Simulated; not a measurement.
**TaO2: how settings move the results**

The task, for TaO2: test the k-point mesh shifted by half a step.

Program: an electronic-structure code. Level of theory: DFT PBE, scalar-relativistic, plane waves, PAW. These are calculated values, not measurements.

3 further runs of the same task are left out: 2 for a known fault of the program, 1 set aside as unsound or not needed.

### Step 1. The starting structure

Symmetry: P4_2/mnm, No. 136, tetragonal system. The conventional cell has a = 5.007 Å, b = 5.007 Å, c = 2.876 Å, α = 90.00°, β = 90.00°, γ = 90.00°. Ta (site symmetry mmm) is surrounded by 6 O at 2.02 to 2.09 Å. O (site symmetry m2m) has 3 Ta at 2.02 to 2.09 Å as nearest neighbours.

Coordinates:

```cif
data_structure
_symmetry_space_group_name_H-M 'P4_2/mnm'
_symmetry_Int_Tables_number 136
_cell_length_a 5.0071
_cell_length_b 5.0071
_cell_length_c 2.8761
_cell_angle_alpha 90.000
_cell_angle_beta 90.000
_cell_angle_gamma 90.000
_cell_volume 72.11
loop_
_atom_site_label
_atom_site_type_symbol
_atom_site_symmetry_multiplicity
_atom_site_Wyckoff_symbol
_atom_site_fract_x
_atom_site_fract_y
_atom_site_fract_z
_atom_site_occupancy
Ta1 Ta 2 b 0.00000 0.00000 0.50000 1
O1 O 4 f 0.71472 0.28528 0.50000 1
```

Source of the structure: the Materials Project (structure only). It is taken as it stands there.

### Step 2. The base input

input.yaml reads:

```yaml
crystal:
  lattice:
    - [5.007146, 0.0, 0.0]
    - [0.0, 5.007146, 0.0]
    - [0.0, 0.0, 2.876101]
  atoms:
    - { symbol: Ta, position: [0.0, 0.0, 0.5] }
    - { symbol: Ta, position: [0.5, 0.5, 0.0] }
    - { symbol: O, position: [0.714724, 0.285276, 0.5] }
    - { symbol: O, position: [0.285276, 0.714724, 0.5] }
    - { symbol: O, position: [0.214724, 0.214724, 0.0] }
    - { symbol: O, position: [0.785276, 0.785276, 0.0] }
basis:
  ecutwfc: 420
kpoints:
  mp_grid: { grid: [8, 8, 12] }
hamiltonian:
  xc: pbe
scf:
  occupations: { method: gaussian, width: 0.1 }
output:
  forces: true
  stress: true
  eigenvalues: true
  populations: true
```

It was run beforehand and gave: -3689.9592 eV/atom at zero smearing, pressure -1.12 GPa, largest force 0.078 eV/Å, no gap on the mesh, in 6 SCF cycles and 17 s.

### Step 3. K-point mesh shifted by half a step set to 4×4×6

input.yaml: that of step 2 with these lines changed.

```diff
@@ -15,3 +15,3 @@
 kpoints:
-  mp_grid: { grid: [8, 8, 12] }
+  mp_grid: { grid: [4, 4, 6], shift: [0.5, 0.5, 0.5] }
 hamiltonian:
@@ -24,2 +24 @@
   eigenvalues: true
-  populations: true
```

On the command line:

```
$ dft run input.yaml --threads 1 --pin off --max-ram 2560MiB --backend cpu --events-out ev --progress --plain --runs-dir out
```

The program printed (excerpt; [...] marks lines left out):

```text
Warning: RAYON_NUM_THREADS=1 ignored (pool sized by the plan → 1); use --threads N
[...]
Pseudopotentials: kind: paw
Pseudopotential: Ta, paw, valence charge 13, recommended cutoff 420 eV (normal), Ta.paw
Pseudopotential: O, paw, valence charge 6, recommended cutoff 420 eV (normal), O.paw
Functional definition: PBE
[...]
Crystal: 6 atoms, lattice volume = 72.108 Å³
Basis set: ecut = 420 eV, 1413 PW (Γ), exchange–correlation on 72×72×40 points (8 copies of the dense FFT grid, shifted against one another)
Bands: 31, of which v1, the nominal top of the filled ones, is band 25 counted from 1 (24 counted from 0)
Symmetry: 16 space group operations
Space group: P42/mnm (ITA 136), of the structure as read, at distance tolerance 4.2e-5 Å
k-points: 9 of 96
[...]
SCF iter   1: F=—  HF=-22139.796329 eV  |F-HF|=—  |Δ(HF+E_count)|=         —  Δρ=8.26e-3  dr2=3.07e-2  ethr=1.77e-3  ⟨swp⟩=5.6  Hψ=1181  notcnv=0
[...]
SCF iter   6: F=-22139.788609 eV  HF=-22139.788609 eV  |F-HF|=6.49e-8  |Δ(HF+E_count)|=   1.14e-6  Δρ=1.07e-5  dr2=3.56e-8  ethr=2.00e-10  ⟨swp⟩=6.3  Hψ=1227  notcnv=0
[...]
SCF converged after 6 iterations
Free energy (F): -22139.788609 eV
[...]
E sigma→0 (E₀):  -22139.783978 eV
Entropy (-TS):   -0.009263 eV (-1.544 meV/atom)
Fermi energy:    13.419745 eV
[...]
--- Forces (eV/Å), atoms counted from 1 ---
  atom   1  Ta     0.00000000    -0.00000000     0.00000000
  atom   2  Ta     0.00000000     0.00000000     0.00000000
  atom   3  O     -0.22743480     0.22743480     0.00000000
  atom   4  O      0.22743480    -0.22743480     0.00000000
  atom   5  O     -0.22743480    -0.22743480     0.00000000
  atom   6  O      0.22743480     0.22743480     0.00000000
[...]
--- Stress (GPa, compression-positive) ---
       -1.595903       0.000000       0.000000
        0.000000      -1.595903       0.000000
        0.000000       0.000000      -1.705217
  P = ⅓ Tr σ = -1.6323 GPa (-16.323 kbar)
--- Band table (eV; the first three rows and the last of 9) ---
[...]
```

Wall time 1.4 s (1 thread of Intel Xeon at 2.70GHz, shared host); peak memory 0.33 GiB.

Read-out: -3689.9640 eV/atom at zero smearing, pressure -1.63 GPa, largest force 0.322 eV/Å and no gap on the mesh.

### Step 4. K-point mesh shifted by half a step set to 4×4×8

input.yaml: that of step 3 with these lines changed.

```diff
@@ -15,3 +15,3 @@
 kpoints:
-  mp_grid: { grid: [4, 4, 6], shift: [0.5, 0.5, 0.5] }
+  mp_grid: { grid: [4, 4, 8], shift: [0.5, 0.5, 0.5] }
 hamiltonian:
```

On the command line:

```
$ dft run input.yaml --threads 1 --pin off --max-ram 2560MiB --backend cpu --events-out ev --progress --plain --runs-dir out
```

The program printed (excerpt; [...] marks lines left out):

```text
Warning: RAYON_NUM_THREADS=1 ignored (pool sized by the plan → 1); use --threads N
[...]
[... 4 set-up lines as earlier in the session ...]
[...]
Crystal: 6 atoms, lattice volume = 72.108 Å³
Basis set: ecut = 420 eV, 1413 PW (Γ), exchange–correlation on 72×72×40 points (8 copies of the dense FFT grid, shifted against one another)
Bands: 31, of which v1, the nominal top of the filled ones, is band 25 counted from 1 (24 counted from 0)
[... 2 set-up lines as earlier in the session ...]
k-points: 12 of 128
[...]
SCF iter   1: F=—  HF=-22139.721222 eV  |F-HF|=—  |Δ(HF+E_count)|=         —  Δρ=4.37e-3  dr2=7.13e-3  ethr=1.77e-3  ⟨swp⟩=5.3  Hψ=1572  notcnv=0
[...]
SCF iter   6: F=-22139.721293 eV  HF=-22139.721293 eV  |F-HF|=4.83e-8  |Δ(HF+E_count)|=   4.63e-7  Δρ=1.42e-5  dr2=6.90e-8  ethr=2.00e-10  ⟨swp⟩=7.3  Hψ=1739  notcnv=0
[...]
SCF converged after 6 iterations
Free energy (F): -22139.721293 eV
[...]
E sigma→0 (E₀):  -22139.710032 eV
Entropy (-TS):   -0.022522 eV (-3.754 meV/atom)
Fermi energy:    13.312221 eV
[...]
--- Forces (eV/Å), atoms counted from 1 ---
  atom   1  Ta     0.00000000    -0.00000000     0.00000000
  atom   2  Ta     0.00000000     0.00000000     0.00000000
  atom   3  O     -0.07445709     0.07445709     0.00000000
  atom   4  O      0.07445709    -0.07445709     0.00000000
  atom   5  O     -0.07445709    -0.07445709     0.00000000
  atom   6  O      0.07445709     0.07445709     0.00000000
[...]
--- Stress (GPa, compression-positive) ---
       -1.328201       0.000000       0.000000
        0.000000      -1.328201       0.000000
        0.000000       0.000000      -0.306717
  P = ⅓ Tr σ = -0.9877 GPa (-9.877 kbar)
--- Band table (eV; the first three rows and the last of 12) ---
[...]
```

Wall time 2.3 s (1 thread of Intel Xeon at 2.70GHz, shared host); peak memory 0.34 GiB.

Result: -3689.9517 eV/atom at zero smearing, pressure -0.99 GPa, largest force 0.105 eV/Å and no gap on the mesh.

### Step 5. K-point mesh shifted by half a step: 6×6×10

input.yaml: that of step 4 with these lines changed.

```diff
@@ -15,3 +15,3 @@
 kpoints:
-  mp_grid: { grid: [4, 4, 8], shift: [0.5, 0.5, 0.5] }
+  mp_grid: { grid: [6, 6, 10], shift: [0.5, 0.5, 0.5] }
 hamiltonian:
```

On the command line:

```
$ dft run input.yaml --threads 1 --pin off --max-ram 2560MiB --backend cpu --events-out ev --progress --plain --runs-dir out
```

The program printed (excerpt; [...] marks lines left out):

```text
Warning: RAYON_NUM_THREADS=1 ignored (pool sized by the plan → 1); use --threads N
[...]
[... 4 set-up lines as earlier in the session ...]
[...]
Crystal: 6 atoms, lattice volume = 72.108 Å³
Basis set: ecut = 420 eV, 1413 PW (Γ), exchange–correlation on 72×72×40 points (8 copies of the dense FFT grid, shifted against one another)
Bands: 31, of which v1, the nominal top of the filled ones, is band 25 counted from 1 (24 counted from 0)
[... 2 set-up lines as earlier in the session ...]
k-points: 30 of 360
[...]
SCF iter   1: F=—  HF=-22139.778992 eV  |F-HF|=—  |Δ(HF+E_count)|=         —  Δρ=5.56e-3  dr2=1.20e-2  ethr=1.77e-3  ⟨swp⟩=5.5  Hψ=3934  notcnv=0
[...]
SCF iter   6: F=-22139.777322 eV  HF=-22139.777322 eV  |F-HF|=1.47e-8  |Δ(HF+E_count)|=   3.36e-7  Δρ=4.56e-6  dr2=7.00e-9  ethr=2.00e-10  ⟨swp⟩=9.0  Hψ=3810  notcnv=0
[...]
SCF converged after 6 iterations
Free energy (F): -22139.777322 eV
[...]
E sigma→0 (E₀):  -22139.773138 eV
Entropy (-TS):   -0.008368 eV (-1.395 meV/atom)
Fermi energy:    13.307078 eV
[...]
--- Forces (eV/Å), atoms counted from 1 ---
  atom   1  Ta     0.00000000    -0.00000000     0.00000000
  atom   2  Ta     0.00000000     0.00000000     0.00000000
  atom   3  O     -0.03020609     0.03020609     0.00000000
  atom   4  O      0.03020609    -0.03020609     0.00000000
  atom   5  O     -0.03020609    -0.03020609     0.00000000
  atom   6  O      0.03020609     0.03020609     0.00000000
[...]
--- Stress (GPa, compression-positive) ---
       -1.030793       0.000000       0.000000
        0.000000      -1.030793       0.000000
        0.000000       0.000000      -1.437258
  P = ⅓ Tr σ = -1.1663 GPa (-11.663 kbar)
--- Band table (eV; the first three rows and the last of 30) ---
[...]
```

Run time: 3.5 s. Hardware: 1 thread of Intel Xeon at 2.70GHz, shared host; peak memory 0.37 GiB.

This run gives -3689.9622 eV/atom at zero smearing, pressure -1.17 GPa, largest force 0.043 eV/Å and no gap on the mesh.

### Step 6. The sweep of the k-point mesh shifted by half a step side by side

Energies are per atom, extrapolated to zero smearing, and count from the base run (8×8×12 mesh through Γ, Gaussian smearing of 0.1 eV). Pressure is positive in compression.

| shifted mesh | ΔE (meV/atom) | pressure (GPa) | largest change of a force component (eV/Å) | irreducible points | SCF cycles | CPU time |
| --- | --- | --- | --- | --- | --- | --- |
| 4×4×6 | -4.81 | -1.63 | 0.172 | 9 | 6 | 1.4 s |
| 4×4×8 | 7.52 | -0.99 | 0.019 | 12 | 6 | 2.2 s |
| 6×6×10 | -3.00 | -1.17 | 0.025 | 30 | 6 | 3.4 s |

Times: CPU seconds on a shared machine, a rough guide.

### Step 7. Outcome

```
                                                 quantity                   value
largest energy shift, k-point mesh shifted by half a step  7.52 meV/atom at 4×4×8
```

What this shows: The densest shifted mesh lands 3.00 meV/atom from the base run. Spin-orbit coupling is left out for Ta.
